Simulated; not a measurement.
# CuO: energy against volume, part 4 of 4

The task, for CuO: follow the energy without spin against volume, then follow energy and moments against volume.

DFT r2SCAN+U, scalar-relativistic, plane waves, PAW.

### 9 V/V0 = 1.18, start: ferromagnetic

Input file input.yaml:

```yaml
crystal:
  lattice:
    - [2.1038992992, -2.2757032437, 0.0]
    - [2.1038992992, 2.2757032437, 0.0]
    - [0.0, 0.0, 5.4483815439]
  atoms:
    - { symbol: Cu, position: [0.0, 0.5, 0.0], spin: 1.0 }
    - { symbol: Cu, position: [0.5, 0.0, 0.5], spin: 1.0 }
    - { symbol: O, position: [0.5, 0.5, 0.25] }
    - { symbol: O, position: [0.5, 0.5, 0.75] }
basis:
  ecutwfc: 500
kpoints:
  mp_grid: { grid: [12, 12, 8] }
hamiltonian:
  xc: r2scan
  hubbard: { sites: [{ species: Cu, l: d, u_eff: 4.0 }] }
scf:
  occupations: { method: gaussian, width: 0.02 }
output:
  forces: true
  stress: true
  eigenvalues: true
  populations: true
magnetization:
  spin_polarized: true
```

On the command line:

```
> dft run input.yaml --threads 1 --pin off --max-ram 2560MiB --backend cpu --events-out ev --progress --plain --runs-dir out
```

Output:

```text
Warning: RAYON_NUM_THREADS=1 ignored (pool sized by the plan → 1); use --threads N
Cu: projections on atomic orbitals take those of the free atom [Ne] 3s2 3p6 3d10 4s1, of charge +0.00 (hamiltonian.pseudopotentials.projection_atoms); the dataset's partial waves leave at most 2.0e-6 of an orbital's norm unspanned inside its sphere
O: projections on atomic orbitals take those of the free atom [He] 2s2 2p4, of charge +0.00 (hamiltonian.pseudopotentials.projection_atoms); the dataset's partial waves leave at most 1.9e-8 of an orbital's norm unspanned inside its sphere
Engine: dft, x86_64-unknown-linux-gnu
Pseudopotentials: kind: paw
Pseudopotential: Cu, paw, valence charge 19, recommended cutoff 500 eV (meta_gga), Cu.paw
Pseudopotential: O, paw, valence charge 6, recommended cutoff 500 eV (meta_gga), O.paw
Functional definition: r2SCAN
  parameter k0 = 0.174
  parameter k1 = 0.065
  parameter a1 = 4.9479
  exchange = r2scan_x(k0 = k0, k1 = k1, a1 = a1)
  correlation = r2scan_c
Crystal: 4 atoms, lattice volume = 52.172 Å³
Basis set: ecut = 500 eV, 1321 PW (Γ), exchange–correlation on 96×96×160 points (64 copies of the dense FFT grid, shifted against one another)
Bands: 32, of which v1, the nominal top of the filled ones, is band 25 counted from 1 (24 counted from 0)
Symmetry: 8 space group operations
Space group: Cccm (ITA 66), of the structure as read, at distance tolerance 3.7e-5 Å
Magnetic group: BNS 66.491 (UNI 589), of the structure as read, at distance tolerance 3.7e-5 Å
k-points: 215 of 1152
Non-local potential: Cu, projectors of the file, l = 0: 3, l = 1: 2, l = 2: 3, l = 3: 1
Non-local potential: O, projectors of the file, l = 0: 2, l = 1: 2, l = 2: 1
PAW form: soft (Blöchl's): semilocal exchange-correlation on the pseudo side does not see the compensation charge
PAW frozen core: Cu, regenerated for the run's functional (the file was generated under x = pbe(κ = 0.804, μ = 0.2195149727645171), c = pbe(β = 0.06672455060314922))
PAW frozen core: O, regenerated for the run's functional (the file was generated under x = pbe(κ = 0.804, μ = 0.2195149727645171), c = pbe(β = 0.06672455060314922))
PAW one-centre angular grid: Cu, 590 points (default); XC on 160 Gauss nodes
PAW one-centre angular grid: O, 302 points (default); XC on 160 Gauss nodes
Initial density: superposition of atomic densities (chi_scale 0.1, normalization cell, long waves kept (reshape's long-wave potential 0.00 eV rms))
Starting moments: Σ|m| = 2 μB on 2 of 4 sites
Initial wavefunctions: pseudopotential atomic-orbital guess
Functional: x = r2scan, c = r2scan; τ floored in thin density (d = 2e-4 eV/Å³)
SCF iter   1: F=—  HF=-14394.296587 eV  |F-HF|=—  |Δ(HF+E_count)|=         —  Δρ=1.19e-1 (↑5.12e-2 ↓1.19e-1)  dr2=3.34e0  dr2_τ=2.84e-2  dr2_m=2.91e0  M=0.445 μB ∫|m|=0.517 μB  β_m=0.30  ethr=3.10e-3  ⟨swp⟩=4.8  Hψ=49884  notcnv=0
preconditioner: auto → Kerker (q_TF=auto, 2.709 Å⁻¹)  [metal: Δε(μ)=0.012 eV  Ē_g=13.599 eV  σ=0.020 eV  W_gap=0.31  n_scr=16 (ndim 8)  ℏωp=30.0 eV  f_vac=0.045  D(μ)=1.20/eV (n_scr^D=6)]
spin=Collinear: Kerker preconditioning applied to the charge; magnetization (m = ρ↑ − ρ↓) channel mixes plain (no charge-response kernel on spin).
SCF iter   2: F=—  HF=-14394.140453 eV  |F-HF|=—  |Δ(HF+E_count)|=   1.56e-1  Δρ=5.11e-2 (↑5.11e-2 ↓4.82e-2)  dr2=1.71e-1  dr2_τ=2.05e-2  dr2_m=1.03e0  M=0.667 μB ∫|m|=0.725 μB  β_m=0.30  ethr=3.10e-3  ⟨swp⟩=2.0  Hψ=23469  notcnv=0  defer=997  κ⁻¹=1.0e0(r=1)
SCF iter   3: F=—  HF=-14394.449986 eV  |F-HF|=—  |Δ(HF+E_count)|=   3.10e-1  Δρ=3.41e-2 (↑3.41e-2 ↓3.21e-2)  dr2=1.13e-1  dr2_τ=6.02e-3  dr2_m=4.39e-1  M=0.781 μB ∫|m|=0.834 μB  β_m=0.30  ethr=3.42e-4  ⟨swp⟩=2.0  Hψ=23462  notcnv=0  defer=981  κ⁻¹=5.5e-3(r=2)
SCF iter   4: F=—  HF=-14394.707288 eV  |F-HF|=—  |Δ(HF+E_count)|=   2.57e-1  Δρ=2.14e-2 (↑2.14e-2 ↓1.67e-2)  dr2=7.21e-2  dr2_τ=2.53e-3  dr2_m=1.44e-1  M=0.966 μB ∫|m|=1.018 μB  β_m=0.30  ethr=2.26e-4  ⟨swp⟩=2.2  Hψ=23008  notcnv=0  defer=989  κ⁻¹=2.4e-3(r=3)
SCF iter   5: F=—  HF=-14394.847258 eV  |F-HF|=—  |Δ(HF+E_count)|=   1.40e-1  Δρ=1.36e-2 (↑1.36e-2 ↓1.03e-2)  dr2=4.81e-2  dr2_τ=1.78e-3  dr2_m=5.72e-2  M=1.186 μB ∫|m|=1.238 μB  β_m=1.00  ethr=1.44e-4  ⟨swp⟩=2.4  Hψ=22475  notcnv=0  defer=989  κ⁻¹=1.3e-5(r=4)
SCF iter   6: F=—  HF=-14394.920601 eV  |F-HF|=—  |Δ(HF+E_count)|=   7.33e-2  Δρ=1.14e-2 (↑8.77e-3 ↓1.14e-2)  dr2=1.30e-2  dr2_τ=1.75e-3  dr2_m=4.66e-2  M=1.450 μB ∫|m|=1.523 μB  β_m=1.00  ethr=9.63e-5  ⟨swp⟩=2.4  Hψ=25208  notcnv=0  defer=975  κ⁻¹=5.5e-6(r=5)
SCF iter   7: F=—  HF=-14394.994179 eV  |F-HF|=—  |Δ(HF+E_count)|=   7.36e-2  Δρ=9.62e-3 (↑9.62e-3 ↓7.08e-3)  dr2=7.62e-3  dr2_τ=1.36e-3  dr2_m=3.00e-2  M=1.674 μB ∫|m|=1.759 μB  β_m=1.00  ethr=2.61e-5  ⟨swp⟩=2.6  Hψ=28014  notcnv=0  defer=1007  κ⁻¹=3.5e-6(r=6)
SCF iter   8: F=—  HF=-14395.074219 eV  |F-HF|=—  |Δ(HF+E_count)|=   8.00e-2  Δρ=1.16e-2 (↑6.79e-3 ↓1.16e-2)  dr2=4.39e-2  dr2_τ=8.59e-4  dr2_m=3.17e-2  M=1.842 μB ∫|m|=1.950 μB  β_m=1.00  ethr=1.52e-5  ⟨swp⟩=2.1  Hψ=25898  notcnv=0  defer=1097  κ⁻¹=3.2e-6(r=7)
SCF iter   9: F=—  HF=-14395.170857 eV  |F-HF|=—  |Δ(HF+E_count)|=   9.66e-2  Δρ=1.92e-2 (↑8.73e-3 ↓1.92e-2)  dr2=2.83e-1  dr2_τ=1.42e-3  dr2_m=2.83e-2  M=1.953 μB ∫|m|=2.086 μB  β_m=1.00  ethr=1.52e-5  ⟨swp⟩=2.1  Hψ=26003  notcnv=0  defer=1084  κ⁻¹=1.3e-6(r=8)
SCF iter  10: F=—  HF=-14395.213043 eV  |F-HF|=—  |Δ(HF+E_count)|=   4.22e-2  Δρ=1.32e-2 (↑9.85e-3 ↓1.32e-2)  dr2=2.11e-1  dr2_τ=6.19e-4  dr2_m=3.20e-3  M=1.985 μB ∫|m|=2.132 μB  β_m=1.00  ethr=1.52e-5  ⟨swp⟩=2.4  Hψ=26868  notcnv=0  defer=1080  κ⁻¹=3.2e-5(r=8)
SCF iter  11: F=—  HF=-14395.302847 eV  |F-HF|=—  |Δ(HF+E_count)|=   8.98e-2  Δρ=1.55e-2 (↑1.07e-2 ↓1.55e-2)  dr2=2.77e-1  dr2_τ=8.02e-4  dr2_m=3.62e-3  M=2.000 μB ∫|m|=2.161 μB  β_m=1.00  ethr=1.52e-5  ⟨swp⟩=2.2  Hψ=23430  notcnv=0  defer=1119  κ⁻¹=1.5e-5(r=8)
SCF iter  12: F=—  HF=-14395.373867 eV  |F-HF|=—  |Δ(HF+E_count)|=   7.10e-2  Δρ=1.80e-2 (↑1.31e-2 ↓1.80e-2)  dr2=4.01e-1  dr2_τ=1.24e-3  dr2_m=3.11e-3  M=2.000 μB ∫|m|=2.171 μB  β_m=1.00  ethr=1.52e-5  ⟨swp⟩=2.0  Hψ=21798  notcnv=0  defer=1125  κ⁻¹=9.1e-6(r=8)
SCF iter  13: F=—  HF=-14395.413729 eV  |F-HF|=—  |Δ(HF+E_count)|=   3.99e-2  Δρ=1.82e-2 (↑1.48e-2 ↓1.82e-2)  dr2=4.50e-1  dr2_τ=1.29e-3  dr2_m=1.52e-3  M=2.000 μB ∫|m|=2.175 μB  β_m=1.20  ethr=1.52e-5  ⟨swp⟩=2.0  Hψ=18973  notcnv=0  defer=1138
Mixer restart at iter 13: flushing history
spin-set hold released at iteration 13 (site moments contracting): the magnetisation degrees of freedom join the quasi-Newton model from the next iteration; the mixer history was flushed
SCF iter  14: F=—  HF=-14395.374710 eV  |F-HF|=—  |Δ(HF+E_count)|=   3.90e-2  Δρ=8.56e-3 (↑8.56e-3 ↓4.06e-3)  dr2=7.62e-2  dr2_τ=8.93e-4  dr2_m=2.85e-3  M=2.000 μB ∫|m|=2.167 μB  β_m=1.20  ethr=1.52e-5  ⟨swp⟩=3.0  Hψ=27815  notcnv=0  defer=1148  κ⁻¹=1.0e0(r=1)
SCF iter  15: F=—  HF=-14395.392256 eV  |F-HF|=—  |Δ(HF+E_count)|=   1.75e-2  Δρ=4.40e-3 (↑2.35e-3 ↓4.40e-3)  dr2=1.90e-2  dr2_τ=8.31e-5  dr2_m=1.02e-3  M=2.000 μB ∫|m|=2.175 μB  β_m=1.20  ethr=1.52e-5  ⟨swp⟩=2.0  Hψ=28987  notcnv=0  defer=1151  κ⁻¹=7.5e-2(r=2)
SCF iter  16: F=—  HF=-14395.389278 eV  |F-HF|=—  |Δ(HF+E_count)|=   2.98e-3  Δρ=2.74e-3 (↑2.07e-3 ↓2.74e-3)  dr2=1.05e-2  dr2_τ=6.38e-5  dr2_m=1.59e-4  M=2.000 μB ∫|m|=2.180 μB  β_m=1.20  ethr=1.52e-5  ⟨swp⟩=2.4  Hψ=16589  notcnv=0  defer=1151  κ⁻¹=2.6e-3(r=3)
SCF iter  17: F=—  HF=-14395.385136 eV  |F-HF|=—  |Δ(HF+E_count)|=   4.14e-3  Δρ=1.75e-3 (↑1.13e-3 ↓1.75e-3)  dr2=2.01e-3  dr2_τ=2.44e-5  dr2_m=7.58e-5  M=2.000 μB ∫|m|=2.183 μB  β_m=1.20  ethr=1.52e-5  ⟨swp⟩=2.0  Hψ=20922  notcnv=0  defer=1151  κ⁻¹=9.2e-4(r=4)
SCF iter  18: F=—  HF=-14395.386557 eV  |F-HF|=—  |Δ(HF+E_count)|=   1.42e-3  Δρ=1.69e-3 (↑8.16e-4 ↓1.69e-3)  dr2=1.47e-3  dr2_τ=1.16e-5  dr2_m=1.23e-4  M=2.000 μB ∫|m|=2.182 μB  β_m=1.20  ethr=4.03e-6  ⟨swp⟩=2.2  Hψ=21701  notcnv=0  defer=1152  κ⁻¹=2.1e-4(r=5)
SCF iter  19: F=—  HF=-14395.387295 eV  |F-HF|=—  |Δ(HF+E_count)|=   7.38e-4  Δρ=8.60e-4 (↑5.20e-4 ↓8.60e-4)  dr2=4.44e-4  dr2_τ=3.00e-6  dr2_m=2.10e-5  M=2.000 μB ∫|m|=2.183 μB  β_m=1.20  ethr=2.95e-6  ⟨swp⟩=1.9  Hψ=16131  notcnv=0  defer=1152  κ⁻¹=9.8e-5(r=6)
SCF iter  20: F=—  HF=-14395.387614 eV  |F-HF|=—  |Δ(HF+E_count)|=   3.19e-4  Δρ=1.49e-4 (↑1.22e-4 ↓1.49e-4)  dr2=3.05e-5  dr2_τ=4.26e-7  dr2_m=1.25e-6  M=2.000 μB ∫|m|=2.183 μB  β_m=1.20  ethr=8.88e-7  ⟨swp⟩=2.0  Hψ=21766  notcnv=0  defer=1152  κ⁻¹=1.7e-5(r=7)
SCF iter  21: F=—  HF=-14395.387630 eV  |F-HF|=—  |Δ(HF+E_count)|=   1.63e-5  Δρ=8.55e-5 (↑8.12e-5 ↓8.55e-5)  dr2=1.12e-5  dr2_τ=7.98e-8  dr2_m=1.63e-7  M=2.000 μB ∫|m|=2.183 μB  β_m=1.20  ethr=6.10e-8  ⟨swp⟩=2.0  Hψ=13995  notcnv=0  defer=1152  κ⁻¹=7.1e-6(r=8)
SCF iter  22: F=—  HF=-14395.387642 eV  |F-HF|=—  |Δ(HF+E_count)|=   1.17e-5  Δρ=6.87e-5 (↑6.02e-5 ↓6.87e-5)  dr2=4.40e-6  dr2_τ=2.85e-8  dr2_m=4.08e-8  M=2.000 μB ∫|m|=2.184 μB  β_m=1.20  ethr=2.23e-8  ⟨swp⟩=2.0  Hψ=18722  notcnv=0  defer=1152  κ⁻¹=2.4e-5(r=8)
SCF iter  23: F=—  HF=-14395.387649 eV  |F-HF|=—  |Δ(HF+E_count)|=   6.96e-6  Δρ=3.51e-5 (↑3.46e-5 ↓3.51e-5)  dr2=1.09e-6  dr2_τ=1.65e-8  dr2_m=1.15e-8  M=2.000 μB ∫|m|=2.184 μB  β_m=1.20  ethr=8.80e-9  ⟨swp⟩=2.0  Hψ=23358  notcnv=0  defer=1152  κ⁻¹=7.3e-6(r=8)
SCF iter  24: F=—  HF=-14395.387649 eV  |F-HF|=—  |Δ(HF+E_count)|=   5.88e-7  Δρ=1.50e-5 (↑1.34e-5 ↓1.50e-5)  dr2=1.88e-7  dr2_τ=3.16e-9  dr2_m=4.01e-9  M=2.000 μB ∫|m|=2.184 μB  β_m=1.20  ethr=2.19e-9  ⟨swp⟩=2.3  Hψ=21159  notcnv=0  defer=1152  κ⁻¹=4.0e-6(r=8)
SCF iter  25: F=-14395.387650 eV  HF=-14395.387650 eV  |F-HF|=1.18e-7  |Δ(HF+E_count)|=   2.98e-7  Δρ=6.25e-6 (↑6.25e-6 ↓5.89e-6)  dr2=3.21e-8  dr2_τ=6.34e-10  dr2_m=3.75e-10  M=2.000 μB ∫|m|=2.184 μB  ethr=2.00e-10  ⟨swp⟩=8.4  Hψ=55686  notcnv=0
SCF 1 converged in 25 iterations: F = -14395.387650 eV  dr2 = 3.21e-8
this state was not tested for a lower state beside it, because the mixer in use, unlike msr1, does not test its closes by its own steps (another_mixer; see scf.mixing.algorithm and scf.lower_state_search)
SCF converged after 25 iterations
Magnetization: 2.0000 μB (26.0000 up, 24.0000 down)
Absolute magnetization: 2.1562 μB (∫|ρ↑−ρ↓|, with the PAW one-centre terms)
Spin contamination: 0.0079 ħ² per cell (⟨S²⟩ above its minimum at these occupations)
Per-site moments (μB) at R_I (Å): [(0.6727841805422705, 0.8510514040215935), (0.6727841805422701, 0.8510514040215935), (0.3391171744638059, 0.8510514040215935), (0.3391171744638058, 0.8510514040215935)]
Free energy (F): -14395.387650 eV
Harris-Foulkes:  -14395.387650 eV  (|F-HF|=1.18e-7)
Internal energy: -14395.387650 eV  (E = F + TS)
E sigma→0 (E₀):  -14395.387650 eV
Fermi energy:    7.717054 eV
--- Per-component energies (eV) ---
  E_band       = -1147.750628
  E_kinetic    = 933.213164
  E_local      = -10719.779648  (includes V_loc(G=0)·N_el)
  E_nonlocal   = 880.829089
  E_hartree    = 4626.597650
  E_xc         = -307.663593
  E_vxc        = -449.959676  (∫ρ·V_xc dr)
  E_hubbard    = 1.202781  (on-site DFT+U / exact-exchange correction)
  E_vhub       = -34.839783  (the Hubbard potential's part of the band-sum identity)
  E_paw        = -3668.525191  (= ΣΔE_a)
  E_vpaw       = -1040.758688  (= ΣTr[D̂ρ^β])
  E_aug_tail   = 0.002208  (compensation charges beyond the density's cutoff)
  E_vtau       = 30.349067  (kinetic-family band-sum trace: ∫τ·v_τ [+ j·A + Jᵃ·Aᵃ] dr)
  E_ewald      = -6140.598011
  E_core_change = -0.666098  (= ΣΔE_core)
  E_smearing   = -0.000000  (= −TS)
  E_closure    = 0.000000  (closes the sum)
  Σ components = -14395.387650   (vs F -14395.387650, Δ=0.00e0)
--- Forces (eV/Å), atoms counted from 1 ---
  atom   1  Cu     0.00000000     0.00000000     0.00000000
  atom   2  Cu     0.00000000    -0.00000000     0.00000000
  atom   3  O      0.00000000     0.00000000     0.00000000
  atom   4  O      0.00000000     0.00000000     0.00000000
  max |Σ_I F_I| component: 0.00e0 eV/Å
--- Stress (GPa, compression-positive) ---
      -17.528139       0.000000       0.000000
        0.000000     -19.800232       0.000000
        0.000000       0.000000     -24.005380
  P = ⅓ Tr σ = -20.4446 GPa (-204.446 kbar)
--- Band table (eV; the first three rows and the last of 430) ---
  k-point 0 ↑: bands = ["-109.4870", "-109.4868", "-65.6598", "-65.6577", "-65.6504", "-65.6503", "-64.5070", "-64.5069", "-11.7241", "-10.7963", "0.3186", "0.7395", "0.8390", "2.3429", "2.4986", "2.6500", "2.8537", "2.8995", "3.0105", "3.0577", "4.1217", "5.0479", "5.0540", "5.7772", "7.0802", "7.2011", "8.7631", "14.1216", "14.5407", "20.8701", "21.7894", "21.9264"]
  k-point 1 ↑: bands = ["-109.4870", "-109.4868", "-65.6597", "-65.6578", "-65.6504", "-65.6503", "-64.5070", "-64.5069", "-11.6931", "-10.8369", "0.4209", "0.7468", "0.8391", "2.3158", "2.5071", "2.6426", "2.8262", "2.8658", "3.0121", "3.0557", "4.1177", "5.1194", "5.1324", "5.5497", "7.0258", "7.1425", "9.0034", "13.3482", "15.4131", "20.9295", "21.8485", "21.9668"]
  k-point 2 ↑: bands = ["-109.4869", "-109.4868", "-65.6595", "-65.6580", "-65.6504", "-65.6503", "-64.5070", "-64.5069", "-11.6032", "-10.9497", "0.7094", "0.7663", "0.8378", "2.2093", "2.5299", "2.6271", "2.7637", "2.7894", "3.0169", "3.0502", "4.1164", "5.0618", "5.3056", "5.3324", "6.8799", "6.9825", "9.5601", "12.4883", "16.5573", "21.1104", "21.2638", "21.9961"]
  k-point 214 ↓: bands = ["-108.2327", "-108.2327", "-64.1022", "-64.1022", "-64.0613", "-64.0613", "-64.0525", "-64.0525", "-10.0015", "-10.0015", "2.2881", "2.2881", "2.4108", "2.4108", "3.2325", "3.2325", "3.4413", "3.4413", "4.2282", "4.2282", "5.3079", "5.3079", "5.5736", "5.5736", "8.7296", "8.7296", "12.3764", "12.3764", "17.4199", "17.4199", "19.6945", "19.6945"]
Occupation matrices written to <dir>
--- Löwdin populations: 4 sites ---
  site symbol       q [e]    m [muB]
     0     Cu     17.8847     0.5902
     1     Cu     17.8847     0.5902
     2      O      6.9863     0.4085
     3      O      6.9863     0.4085
  spilling = 0.005161 (of n_electrons = 50.000000)
```

It took 5.8 min on 1 thread of Intel Xeon at 2.50GHz (Skylake/Cascade Lake), shared host; peak memory 1.2 GiB.

Read-out: -3598.8469 eV/atom at zero smearing, pressure -20.44 GPa and a gap of 0.35 eV on the mesh. Site moments in spheres: Cu +0.67 (×2), O +0.34 (×2) μB; cell moment 2.00 μB. The log warns that the state wasn't tested for a lower one.

### 10 Summary: the volume

The cell is scaled evenly at fixed fractional positions; V0 is the volume of the base cell. Start: ferromagnetic. Site moments are spin moments in atom-centred spheres that scale with the neighbour distance.

| V/V0 | energy above the lowest (meV/atom) | pressure (GPa) | cell moment (μB) | site moments (μB) |
| --- | --- | --- | --- | --- |
| 1.04 | 0.00 | -8.3 | 2.00 | Cu +0.68 (×2), O +0.32 (×2) |
| 1.10 | 48.5 | -14.7 | 2.00 | Cu +0.68 (×2), O +0.33 (×2) |
| 1.18 | 147 | -20.4 | 2.00 | Cu +0.67 (×2), O +0.34 (×2) |

### 11 Outcome

The summary covers parts 1 to 4.

| quantity | value |
| --- | --- |
| lowest point, start “no spin polarisation” | V/V0 = 1.00 |
| lowest point, start “ferromagnetic” | V/V0 = 1.04 |

What this shows: For the start “no spin polarisation” the lowest point lies at V/V0 = 1.00, at the edge of the range, so the minimum is not bracketed. The base cell is magnetic, so this curve without spin is not the ground state's. For the start “ferromagnetic” the lowest point lies at V/V0 = 1.04, the smallest volume tried; all points are expanded cells, and the minimum lies below them. The largest site moment goes from 0.68 μB at the smallest volume to 0.67 μB at the largest. The magnetic state reached may not be the lowest one. 
